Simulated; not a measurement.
# IrRu: further runs on a relaxed guess

Aim: for this structure of IrRu, get its elastic tensor and repeat the electronic structure at other levels of theory.

Method: DFT PBE, scalar-relativistic, plane waves, PAW, unless a step names another level.

## (1) The structure to begin with

Symmetry: P-6m2, No. 187, hexagonal system. Conventional cell: a = 2.738 Å, b = 2.738 Å, c = 4.353 Å, α = 90.00°, β = 90.00°, γ = 120.00°. Ru (site symmetry -6m2) has 6 Ir at 2.69 Å and 6 Ru at 2.74 Å in its first shell of neighbours. Ir (site symmetry -6m2) is surrounded by 6 Ru at 2.69 Å and 6 Ir at 2.74 Å.

As a file:

```
CELL_PARAMETERS angstrom
2.73849 0.00000 0.00000
-1.36925 2.37161 0.00000
0.00000 0.00000 4.35260
ATOMIC_POSITIONS crystal
Ru 0.66667 0.33333 0.00000
Ir 0.00000 0.00000 0.50000
```

At a tolerance of 0.05 Å it has space group P-6m2 (No. 187); it has 14.13 Å³/atom, an uncorrected energy of -0.03 eV/atom over the elements and, on its mesh, gap none (metal).

## (2) Elastic constants, atoms relaxed

Contents of input.yaml:

```yaml
crystal:
  lattice:
    - [2.7390612473, 0.0, 0.0]
    - [-1.3695306236, 2.3720966227, 0.0]
    - [0.0, 0.0, 4.3592700971]
  atoms:
    - { symbol: Ru, position: [0.6666666667, 0.3333333333, 0.0] }
    - { symbol: Ir, position: [0.0, 0.0, 0.5] }
basis:
  ecutwfc: 420
kpoints:
  mp_grid: { grid: [24, 24, 14] }
hamiltonian:
  xc: pbe
scf:
  occupations: { method: fermi_dirac, width: 0.15 }
output:
  forces: true
  stress: true
  eigenvalues: true
elastic:
  mode: relaxed_ion
  amplitude: 0.005
```

On the command line:

```sh
$ dft run input.yaml --threads 1 --pin off --max-ram 2560MiB --backend cpu --events-out ev --progress --plain --runs-dir out
```

Log:

```text
Warning: RAYON_NUM_THREADS=1 ignored (pool sized by the plan → 1); use --threads N
band count auto-derived: 22 (N_el = 33.0; filled up to band 17; 21 by the electrons, moments and atoms)
Engine: dft, x86_64-unknown-linux-gnu
Pseudopotentials: kind: paw
Pseudopotential: Ru, paw, valence charge 16, recommended cutoff 420 eV (normal), Ru.paw
Pseudopotential: Ir, paw, valence charge 17, recommended cutoff 420 eV (normal), Ir.paw
Functional definition: PBE
  parameter kappa = 0.804
  parameter beta = 0.06672455060314922
  exchange = pbe_x(kappa = kappa, mu = beta*pi^2/3)
  correlation = pbe_c(beta = beta)
Crystal: 2 atoms, lattice volume = 28.324 Å³
Basis set: ecut = 420 eV, 573 PW (Γ), exchange–correlation on 40×40×60 points (8 copies of the dense FFT grid, shifted against one another)
Bands: 22, of which v1, the nominal top of the filled ones, is band 17 counted from 1 (16 counted from 0)
Symmetry: 12 space group operations
Space group: P-6m2 (ITA 187), of the structure as read, at distance tolerance 3.0e-5 Å
k-points: 488 of 8064 (time reversal used)
Non-local potential: Ru, projectors of the file, l = 0: 3, l = 1: 2, l = 2: 2, l = 3: 1
Non-local potential: Ir, projectors of the file, l = 0: 3, l = 1: 2, l = 2: 2, l = 3: 1
PAW form: soft (Blöchl's): semilocal exchange-correlation on the pseudo side does not see the compensation charge
PAW one-centre angular grid: Ru, 590 points (default); XC on 64 Gauss nodes
PAW one-centre angular grid: Ir, 590 points (default); XC on 64 Gauss nodes
Initial density: superposition of atomic densities (neutral atoms: chi_scale 0, normalization atom), corrected by the library's trained network
Initial wavefunctions: pseudopotential atomic-orbital guess
Functional: x = pbe(κ = 0.804, μ = 0.2195149727645171), c = pbe(β = 0.06672455060314922)
SCF iter   1: F=—  HF=-17814.130439 eV  |F-HF|=—  |Δ(HF+E_count)|=         —  Δρ=7.83e-3  dr2=9.96e-3  ethr=1.77e-3  ⟨swp⟩=4.4  Hψ=40420  notcnv=0
preconditioner: auto → none  [metal: Δε(μ)=0.003 eV  Ē_g=9.157 eV  σ=0.150 eV  W_gap=0.00  n_scr=8 (ndim 8)  ℏωp=28.8 eV  f_vac=0.000  D(μ)=1.96/eV (n_scr^D=22)  sad-step TF]
SCF iter   2: F=—  HF=-17814.133876 eV  |F-HF|=—  |Δ(HF+E_count)|=   3.44e-3  Δρ=4.99e-3  dr2=6.55e-3  ethr=3.02e-5  ⟨swp⟩=2.6  Hψ=19660  notcnv=0
SCF iter   3: F=—  HF=-17814.134844 eV  |F-HF|=—  |Δ(HF+E_count)|=   9.68e-4  Δρ=4.60e-4  dr2=1.05e-4  ethr=1.99e-5  ⟨swp⟩=1.0  Hψ=10737  notcnv=0
SCF iter   4: F=—  HF=-17814.134820 eV  |F-HF|=—  |Δ(HF+E_count)|=   2.34e-5  Δρ=2.60e-4  dr2=2.03e-5  ethr=3.19e-7  ⟨swp⟩=2.0  Hψ=18065  notcnv=0
SCF iter   5: F=—  HF=-17814.134822 eV  |F-HF|=—  |Δ(HF+E_count)|=   1.38e-6  Δρ=3.88e-5  dr2=4.38e-7  ethr=6.16e-8  ⟨swp⟩=2.0  Hψ=16073  notcnv=0
SCF iter   6: F=—  HF=-17814.134822 eV  |F-HF|=—  |Δ(HF+E_count)|=   1.54e-7  Δρ=6.79e-6  dr2=6.52e-9  ethr=1.33e-9  ⟨swp⟩=1.0  Hψ=10804  notcnv=0
SCF iter   7: F=—  HF=-17814.134822 eV  |F-HF|=—  |Δ(HF+E_count)|=  2.69e-10  Δρ=1.86e-6  dr2=6.78e-10  ethr=1.98e-11  ⟨swp⟩=2.0  Hψ=18500  notcnv=0
SCF iter   8: F=—  HF=-17814.134822 eV  |F-HF|=—  |Δ(HF+E_count)|=  1.75e-10  Δρ=3.05e-7  dr2=1.28e-11  ethr=2.06e-12  ⟨swp⟩=2.1  Hψ=16169  notcnv=0
SCF iter   9: F=—  HF=-17814.134822 eV  |F-HF|=—  |Δ(HF+E_count)|=  3.64e-12  Δρ=4.16e-8  dr2=1.63e-13  ethr=3.88e-14 (applied; sched 1.00e-12)  ⟨swp⟩=2.1  Hψ=16688  notcnv=0
SCF iter  10: F=-17814.134822 eV  HF=-17814.134822 eV  |F-HF|=3.64e-12  |Δ(HF+E_count)|=  3.64e-12  Δρ=7.26e-9  dr2=1.15e-14  ethr=1.00e-12  ⟨swp⟩=4.0  Hψ=33458  notcnv=0
SCF 1 converged in 10 iterations: F = -17814.134822 eV  dr2 = 1.15e-14
Crystal: 2 atoms, lattice volume = 28.040 Å³
Basis set: ecut = 420 eV, 557 PW (Γ), exchange–correlation on 40×40×60 points (8 copies of the dense FFT grid, shifted against one another)
Symmetry: 4 space group operations
k-points: 1256 of 8064 (time reversal used)
Initial density: handed on by an earlier stage of this run
Initial wavefunctions: pseudopotential atomic-orbital guess (no wavefunctions were taken with the density)
iter 1 solved again at ethr=7.69e-4 eV; its pass at ethr=3.10e-3 eV (dr2=2.54e-1 eV) is discarded
SCF iter   1: F=—  HF=-17814.228439 eV  |F-HF|=—  |Δ(HF+E_count)|=         —  Δρ=3.59e-2  dr2=2.54e-1  ethr=7.69e-4  ⟨swp⟩=1.0  Hψ=141765  notcnv=0
preconditioner: auto → none  [metal: Δε(μ)=0.000 eV  Ē_g=9.288 eV  σ=0.150 eV  W_gap=0.00  n_scr=8 (ndim 8)  ℏωp=28.9 eV  f_vac=0.000  D(μ)=1.86/eV (n_scr^D=22)]
SCF iter   2: F=—  HF=-17814.129719 eV  |F-HF|=—  |Δ(HF+E_count)|=   9.87e-2  Δρ=5.17e-3  dr2=3.45e-3  ethr=7.69e-4  ⟨swp⟩=2.3  Hψ=48156  notcnv=0
SCF iter   3: F=—  HF=-17814.129225 eV  |F-HF|=—  |Δ(HF+E_count)|=   4.94e-4  Δρ=1.63e-3  dr2=1.75e-4  ethr=1.05e-5  ⟨swp⟩=2.2  Hψ=49658  notcnv=0
SCF iter   4: F=—  HF=-17814.129449 eV  |F-HF|=—  |Δ(HF+E_count)|=   2.24e-4  Δρ=4.23e-4  dr2=2.47e-5  ethr=5.30e-7  ⟨swp⟩=2.0  Hψ=31332  notcnv=0
SCF iter   5: F=—  HF=-17814.129462 eV  |F-HF|=—  |Δ(HF+E_count)|=   1.26e-5  Δρ=5.20e-5  dr2=4.03e-7  ethr=7.48e-8  ⟨swp⟩=2.0  Hψ=46896  notcnv=0
SCF iter   6: F=—  HF=-17814.129462 eV  |F-HF|=—  |Δ(HF+E_count)|=   1.07e-7  Δρ=1.71e-5  dr2=6.01e-8  ethr=1.22e-9  ⟨swp⟩=2.0  Hψ=46440  notcnv=0
SCF iter   7: F=—  HF=-17814.129462 eV  |F-HF|=—  |Δ(HF+E_count)|=   3.36e-9  Δρ=2.11e-6  dr2=1.38e-9  ethr=1.82e-10  ⟨swp⟩=1.0  Hψ=28295  notcnv=0
SCF iter   8: F=—  HF=-17814.129462 eV  |F-HF|=—  |Δ(HF+E_count)|=  1.46e-10  Δρ=4.51e-7  dr2=4.67e-11  ethr=4.18e-12  ⟨swp⟩=2.5  Hψ=40307  notcnv=0
SCF iter   9: F=—  HF=-17814.129462 eV  |F-HF|=—  |Δ(HF+E_count)|=  7.28e-12  Δρ=7.65e-8  dr2=6.72e-13  ethr=1.42e-13 (applied; sched 1.00e-12)  ⟨swp⟩=2.0  Hψ=41332  notcnv=0
SCF iter  10: F=-17814.129462 eV  HF=-17814.129462 eV  |F-HF|=0.00e0  |Δ(HF+E_count)|=  7.28e-12  Δρ=1.20e-8  dr2=3.08e-14  ethr=1.00e-12  ⟨swp⟩=4.0  Hψ=96583  notcnv=0
SCF 2 converged in 10 iterations: F = -17814.129462 eV  dr2 = 3.08e-14
relax step   1: F+E_penalty+E_count = -17814.12946182 eV  Δ(F+E_penalty+E_count) = +0.000e0 eV  max|allowed force component| = 1.833e-2 eV/Å  Δτ_max = 0.0000 Å  (10 SCF iters, accepted)
Initial wavefunctions: those handed on with the density
iter 1 solved again at ethr=5.63e-8 eV; its pass at ethr=3.10e-3 eV (dr2=1.86e-5 eV) is discarded
SCF iter   1: F=—  HF=-17814.129471 eV  |F-HF|=—  |Δ(HF+E_count)|=         —  Δρ=3.82e-4  dr2=2.09e-5  ethr=5.63e-8  ⟨swp⟩=2.0  Hψ=115408  notcnv=0
preconditioner: auto → none  [metal: Δε(μ)=0.001 eV  Ē_g=9.258 eV  σ=0.150 eV  W_gap=0.00  n_scr=8 (ndim 8)  ℏωp=28.9 eV  f_vac=0.000  D(μ)=1.94/eV (n_scr^D=22)]
SCF iter   2: F=—  HF=-17814.129470 eV  |F-HF|=—  |Δ(HF+E_count)|=   9.38e-7  Δρ=1.72e-4  dr2=2.34e-6  ethr=5.63e-8  ⟨swp⟩=2.2  Hψ=38322  notcnv=0
SCF iter   3: F=—  HF=-17814.129471 eV  |F-HF|=—  |Δ(HF+E_count)|=   1.09e-6  Δρ=4.88e-5  dr2=1.68e-7  ethr=7.09e-9  ⟨swp⟩=1.0  Hψ=27632  notcnv=0
SCF iter   4: F=—  HF=-17814.129471 eV  |F-HF|=—  |Δ(HF+E_count)|=   2.61e-8  Δρ=2.58e-6  dr2=4.30e-10  ethr=5.10e-10  ⟨swp⟩=1.0  Hψ=27634  notcnv=0
SCF iter   5: F=—  HF=-17814.129471 eV  |F-HF|=—  |Δ(HF+E_count)|=  3.78e-10  Δρ=3.72e-7  dr2=1.68e-11  ethr=1.30e-12  ⟨swp⟩=2.0  Hψ=49455  notcnv=0
SCF iter   6: F=—  HF=-17814.129471 eV  |F-HF|=—  |Δ(HF+E_count)|=  3.64e-12  Δρ=8.10e-8  dr2=4.34e-13  ethr=5.08e-14 (applied; sched 1.00e-12)  ⟨swp⟩=2.4  Hψ=47916  notcnv=0
SCF iter   7: F=-17814.129471 eV  HF=-17814.129471 eV  |F-HF|=7.28e-12  |Δ(HF+E_count)|=  1.46e-11  Δρ=1.24e-8  dr2=3.03e-14  ethr=1.00e-12  ⟨swp⟩=4.0  Hψ=95958  notcnv=0
SCF 3 converged in 7 iterations: F = -17814.129471 eV  dr2 = 3.03e-14
relax step   2: F+E_penalty+E_count = -17814.12947120 eV  Δ(F+E_penalty+E_count) = -9.382e-6 eV  max|allowed force component| = 1.464e-2 eV/Å  Δτ_max = 0.0026 Å  (7 SCF iters, accepted)
SCF iter   1: F=—  HF=-17814.129484 eV  |F-HF|=—  |Δ(HF+E_count)|=         —  Δρ=1.69e-4  dr2=4.09e-6  ethr=1.25e-7  ⟨swp⟩=5.0  Hψ=82252  notcnv=0
SCF iter   2: F=—  HF=-17814.129489 eV  |F-HF|=—  |Δ(HF+E_count)|=   5.09e-6  Δρ=7.63e-5  dr2=4.65e-7  ethr=1.24e-8  ⟨swp⟩=2.1  Hψ=44791  notcnv=0
SCF iter   3: F=—  HF=-17814.129488 eV  |F-HF|=—  |Δ(HF+E_count)|=   7.00e-7  Δρ=2.12e-5  dr2=3.16e-8  ethr=1.41e-9  ⟨swp⟩=1.0  Hψ=27632  notcnv=0
SCF iter   4: F=—  HF=-17814.129488 eV  |F-HF|=—  |Δ(HF+E_count)|=   4.98e-9  Δρ=1.17e-6  dr2=8.64e-11  ethr=9.58e-11  ⟨swp⟩=1.0  Hψ=27632  notcnv=0
SCF iter   5: F=—  HF=-17814.129488 eV  |F-HF|=—  |Δ(HF+E_count)|=  8.00e-11  Δρ=2.15e-7  dr2=6.66e-12  ethr=2.62e-13 (applied; sched 1.00e-12)  ⟨swp⟩=2.0  Hψ=48820  notcnv=0
SCF iter   6: F=-17814.129488 eV  HF=-17814.129488 eV  |F-HF|=3.64e-12  |Δ(HF+E_count)|=  3.64e-12  Δρ=4.40e-8  dr2=9.57e-14  ethr=1.00e-12  ⟨swp⟩=3.2  Hψ=117582  notcnv=0
SCF 4 converged in 6 iterations: F = -17814.129488 eV  dr2 = 9.57e-14
relax step   3: F+E_penalty+E_count = -17814.12948791 eV  Δ(F+E_penalty+E_count) = -1.670e-5 eV  max|allowed force component| = 1.982e-5 eV/Å  Δτ_max = 0.0011 Å  (6 SCF iters, accepted)
[... from here on, the SCF cycles and remarks between the steps are left out ...]
relax step   1: F+E_penalty+E_count = -17814.13350672 eV  Δ(F+E_penalty+E_count) = +0.000e0 eV  max|allowed force component| = 8.911e-3 eV/Å  Δτ_max = 0.0000 Å  (10 SCF iters, accepted)
relax step   2: F+E_penalty+E_count = -17814.13351288 eV  Δ(F+E_penalty+E_count) = -6.163e-6 eV  max|allowed force component| = 3.129e-5 eV/Å  Δτ_max = 0.0007 Å  (10 SCF iters, accepted)
relax step   1: F+E_penalty+E_count = -17814.13355083 eV  Δ(F+E_penalty+E_count) = +0.000e0 eV  max|allowed force component| = 8.441e-3 eV/Å  Δτ_max = 0.0000 Å  (10 SCF iters, accepted)
relax step   2: F+E_penalty+E_count = -17814.13355636 eV  Δ(F+E_penalty+E_count) = -5.527e-6 eV  max|allowed force component| = 6.631e-6 eV/Å  Δτ_max = 0.0007 Å  (10 SCF iters, accepted)
relax step   1: F+E_penalty+E_count = -17814.12982841 eV  Δ(F+E_penalty+E_count) = +0.000e0 eV  max|allowed force component| = 1.644e-2 eV/Å  Δτ_max = 0.0000 Å  (10 SCF iters, accepted)
relax step   2: F+E_penalty+E_count = -17814.12984938 eV  Δ(F+E_penalty+E_count) = -2.098e-5 eV  max|allowed force component| = 4.220e-6 eV/Å  Δτ_max = 0.0013 Å  (7 SCF iters, accepted)
relax step   1: F+E_penalty+E_count = -17814.13370846 eV  Δ(F+E_penalty+E_count) = +0.000e0 eV  max|allowed force component| = 3.374e-3 eV/Å  Δτ_max = 0.0000 Å  (10 SCF iters, accepted)
relax step   2: F+E_penalty+E_count = -17814.13370873 eV  Δ(F+E_penalty+E_count) = -2.694e-7 eV  max|allowed force component| = 2.817e-3 eV/Å  Δτ_max = 0.0005 Å  (7 SCF iters, accepted)
relax step   3: F+E_penalty+E_count = -17814.13370934 eV  Δ(F+E_penalty+E_count) = -6.150e-7 eV  max|allowed force component| = 7.056e-5 eV/Å  Δτ_max = 0.0002 Å  (7 SCF iters, accepted)
relax step   4: F+E_penalty+E_count = -17814.13370934 eV  Δ(F+E_penalty+E_count) = -2.001e-10 eV  max|allowed force component| = 2.478e-5 eV/Å  Δτ_max = 0.0000 Å  (9 SCF iters, accepted)
relax step   1: F+E_penalty+E_count = -17814.13454529 eV  Δ(F+E_penalty+E_count) = +0.000e0 eV  max|allowed force component| = 8.438e-4 eV/Å  Δτ_max = 0.0000 Å  (10 SCF iters, accepted)
iter 1 solved again at ethr=1.41e-10 eV; its pass at ethr=3.10e-3 eV (dr2=4.65e-8 eV) is discarded
SCF iter   1: F=—  HF=-17814.134540 eV  |F-HF|=—  |Δ(HF+E_count)|=         —  Δρ=9.41e-6  dr2=1.28e-8  ethr=1.41e-10  ⟨swp⟩=2.1  Hψ=219936  notcnv=0
preconditioner: auto → none  [metal: Δε(μ)=0.002 eV  Ē_g=9.157 eV  σ=0.150 eV  W_gap=0.00  n_scr=8 (ndim 8)  ℏωp=28.8 eV  f_vac=0.000  D(μ)=1.96/eV (n_scr^D=22)]
SCF iter   2: F=—  HF=-17814.134545 eV  |F-HF|=—  |Δ(HF+E_count)|=   5.38e-6  Δρ=4.25e-6  dr2=1.48e-9  ethr=3.88e-11  ⟨swp⟩=2.0  Hψ=76065  notcnv=0
SCF iter   3: F=—  HF=-17814.134545 eV  |F-HF|=—  |Δ(HF+E_count)|=  1.09e-11  Δρ=1.20e-6  dr2=1.24e-10  ethr=4.48e-12  ⟨swp⟩=1.0  Hψ=46508  notcnv=0
SCF iter   4: F=—  HF=-17814.134545 eV  |F-HF|=—  |Δ(HF+E_count)|=  3.27e-11  Δρ=3.21e-7  dr2=8.65e-11  ethr=3.75e-13 (applied; sched 1.00e-12)  ⟨swp⟩=2.0  Hψ=66196  notcnv=0
SCF iter   5: F=—  HF=-17814.134545 eV  |F-HF|=—  |Δ(HF+E_count)|=  2.55e-11  Δρ=7.66e-8  dr2=5.24e-13  ethr=2.62e-13 (applied; sched 1.00e-12)  ⟨swp⟩=2.0  Hψ=63936  notcnv=0
SCF iter   6: F=-17814.134545 eV  HF=-17814.134545 eV  |F-HF|=0.00e0  |Δ(HF+E_count)|=  3.64e-12  Δρ=2.11e-8  dr2=2.75e-14  ethr=1.00e-12  ⟨swp⟩=4.0  Hψ=161193  notcnv=0
SCF 25 converged in 6 iterations: F = -17814.134545 eV  dr2 = 2.75e-14
relax step   2: F+E_penalty+E_count = -17814.13454535 eV  Δ(F+E_penalty+E_count) = -5.521e-8 eV  max|allowed force component| = 2.289e-5 eV/Å  Δτ_max = 0.0001 Å  (6 SCF iters, accepted)
iter 1 solved again at ethr=1.00e-12 eV; its pass at ethr=3.10e-3 eV (dr2=3.25e-11 eV) is discarded
SCF iter   1: F=—  HF=-17814.134540 eV  |F-HF|=—  |Δ(HF+E_count)|=         —  Δρ=8.17e-7  dr2=3.51e-11  ethr=1.00e-12  ⟨swp⟩=2.0  Hψ=221933  notcnv=0
SCF iter   2: F=—  HF=-17814.134545 eV  |F-HF|=—  |Δ(HF+E_count)|=   5.38e-6  Δρ=4.65e-7  dr2=1.41e-11  ethr=1.06e-13 (applied; sched 1.00e-12)  ⟨swp⟩=3.0  Hψ=117431  notcnv=0
SCF iter   3: F=—  HF=-17814.134545 eV  |F-HF|=—  |Δ(HF+E_count)|=  3.64e-12  Δρ=2.86e-7  dr2=4.61e-12  ethr=4.28e-14 (applied; sched 1.00e-12)  ⟨swp⟩=1.0  Hψ=46508  notcnv=0
SCF iter   4: F=—  HF=-17814.134545 eV  |F-HF|=—  |Δ(HF+E_count)|=  7.28e-12  Δρ=1.84e-7  dr2=1.80e-12  ethr=1.40e-14 (applied; sched 1.00e-12)  ⟨swp⟩=1.0  Hψ=46508  notcnv=0
SCF iter   5: F=—  HF=-17814.134545 eV  |F-HF|=—  |Δ(HF+E_count)|=    0.00e0  Δρ=1.25e-7  dr2=8.10e-13  ethr=5.46e-15 (applied; sched 1.00e-12)  ⟨swp⟩=1.0  Hψ=46508  notcnv=0
SCF iter   6: F=—  HF=-17814.134545 eV  |F-HF|=—  |Δ(HF+E_count)|=  7.28e-12  Δρ=5.47e-8  dr2=1.55e-13  ethr=2.45e-15 (applied; sched 1.00e-12)  ⟨swp⟩=1.0  Hψ=46508  notcnv=0
iter 7 did not close the SCF: its close was put off for the readings that it lacked (scf_convergence_deferred on its scf_iter line)
SCF iter   7: F=-17814.134545 eV  HF=-17814.134545 eV  |F-HF|=3.64e-12  |Δ(HF+E_count)|=    0.00e0  Δρ=3.04e-8  dr2=4.93e-14  ethr=4.70e-16 (applied; sched 1.00e-12)  ⟨swp⟩=1.0  Hψ=46508  notcnv=0
Step cancelled. What follows is not a result of the run: it is the report of the last solve that finished, which converged after 6 SCF iterations.
Free energy (F): -17814.134545 eV
Harris-Foulkes:  -17814.134545 eV  (|F-HF|=0.00e0)
Internal energy: -17813.987472 eV  (E = F + TS)
E sigma→0 (E₀):  -17814.061008 eV
Entropy (-TS):   -0.147074 eV (-73.537 meV/atom)
Fermi energy:    24.173747 eV
--- Per-component energies (eV) ---
  E_band       = -154.755403
  E_kinetic    = 1135.663272
  E_local      = -2370.162651  (includes V_loc(G=0)·N_el)
  E_nonlocal   = 415.749089
  E_hartree    = 828.107508
  E_xc         = -458.195753
  E_vxc        = -538.904486  (∫ρ·V_xc dr)
  E_paw        = -12684.006099  (= ΣΔE_a)
  E_vpaw       = -453.315546  (= ΣTr[D̂ρ^β])
  E_aug_tail   = -0.000100  (compensation charges beyond the density's cutoff)
  E_ewald      = -4681.142740
  E_smearing   = -0.147074  (= −TS)
  E_closure    = 0.000000  (closes the sum)
  Σ components = -17814.134545   (vs F -17814.134545, Δ=0.00e0)
--- Forces (eV/Å), atoms counted from 1 ---
  atom   1  Ru    -0.00000000    -0.00002285    -0.00000883
  atom   2  Ir     0.00000000     0.00002292     0.00000882
  max |Σ_I F_I| component: 6.79e-8 eV/Å
End of that report.
Error: SIGTERM received: cancelled by the caller after 7 completed SCF iterations
```

Wall time 15 min (1 thread of Intel Xeon 6975P-C (Granite Rapids), shared host).

The run hit its time limit, so its numbers aren't used.

[end of part 1 of 2]
